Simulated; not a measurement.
# Pd3I (I4/mmm): test of the smearing width from a Python script

How much does the smearing width move the energy of Pd3I (I4/mmm)? A script is to give a test of the smearing width; the system is Pd3I (I4/mmm).

Computed with an electronic-structure code, driven from Python. Level of theory: DFT PBE, plane waves, PAW.

### 1 The system

Symmetry: I4/mmm, No. 139, tetragonal system. Conventional cell: a = 4.294 Å, b = 4.294 Å, c = 7.752 Å, α = 90.00°, β = 90.00°, γ = 90.00°. Around Pd (site symmetry -4m2) lie 8 Pd at 2.89 to 3.04 Å and 4 I at 2.89 Å. Pd (site symmetry 4/mmm) has 8 Pd at 2.89 Å and 4 I at 3.04 Å as nearest neighbours. I (site symmetry 4/mmm) has 12 Pd at 2.89 to 3.04 Å as nearest neighbours.

No structure file is read: the coordinates are typed or built in the script.

### 2 Script

Input file pd3i_smear.py:

```python
'''How the energy of Pd3I depends on the smearing.'''

import csv

import dft as az
import numpy as np

vectors = np.array([
    [-2.146949, 2.146949, 3.87591],
    [2.146949, -2.146949, 3.87591],
    [2.146949, 2.146949, -3.87591],
])
crystal = (
    az.Lattice.of(vectors)
    .atom('Pd', (0.75, 0.25, 0.5))
    .atom('Pd', (0.25, 0.75, 0.5))
    .atom('Pd', (0.5, 0.5, 0.0))
    .atom('I', (0.0, 0.0, 0.0))
)

setup = crystal.calculation().functional('pbe').basis(17 * az.Ha).kpoints(7).pseudopotentials('paw')

rows = []
for value in [0.25, 0.15, 0.1, 0.05, 0.025]:
    report = setup.occupations('fermi_dirac', width=value).run().report
    rows.append((value, report['free_energy_ev'] / len(report['lattice']['sites']), report['n_iterations'], report['n_kpoints']))

with open('smear.csv', 'w', newline='') as handle:
    writer = csv.writer(handle)
    writer.writerow(['width (eV)', 'F/atom (eV)', 'iterations', 'k-points'])
    writer.writerows([round(v, 5) if isinstance(v, float) else v for v in row] for row in rows)

# differences from the last row
for row in rows[:-1]:
    shift = 1000 * (row[1] - rows[-1][1])
    print(f'{row[0]}: {shift:+.2f} meV/atom' + ('  (within 2 meV)' if abs(shift) < 2 else ''))
```

### 3 Running it

On the command line:

```
> python pd3i_smear.py
```

What it wrote:

```text
0.25: -78.20 meV/atom
0.15: -26.63 meV/atom
0.1: -11.02 meV/atom
0.05: -2.06 meV/atom
```

It took 29 s on 1 thread of Arm Neoverse V1, shared host; peak memory 0.46 GiB.

File smear.csv afterwards:

```csv
width (eV),F/atom (eV),iterations,k-points
0.25,-7107.76831,7,40
0.15,-7107.71674,7,40
0.1,-7107.70112,7,40
0.05,-7107.69216,7,40
0.025,-7107.6901,6,40
```

### 4 What each run gave

From the records of these 5 runs:

```csv
run,width (eV),energy from run 5 (meV/atom),the same at zero width (meV/atom),SCF cycles,CPU time (s)
1,0.25,-78.20,2.15,7,6.1
2,0.15,-26.63,1.31,7,5.9
3,0.1,-11.02,0.58,7,5.7
4,0.05,-2.06,0.21,7,5.7
5,0.025,0.00,0.00,6,5.2
```

Energies are free energies F = E - TS of the smeared occupations. 

### 5 Summary of results

| quantity | value |
| --- | --- |
| runs compared | 5 |
| last run but one, from the last | -2.06 meV/atom |
| within 5 meV/atom of the last run from | 0.05 |

What this shows: Going from 0.025 to 0.25 eV changes F by -78.2 meV an atom. With this scheme F falls roughly as the square of the width; the report's estimate for zero width (energy_sigma0_ev) moves by only +2.2 meV. Notes:
- The cell holds an odd number of electrons and is run without spin, so a magnetic state may lie lower.
- For a metal this k-point mesh is coarse: on a finer one energies can move by several to tens of meV an atom and pressures by half a GPa or more, differences at one mesh by less.
- A Fermi-Dirac width this large means warm electrons, whose thermal share enters the free energy.
- The narrowest width needs the finest mesh, so the last row is no converged reference.
- The structure comes from a database of computed cells and needn't be a stable or known phase.
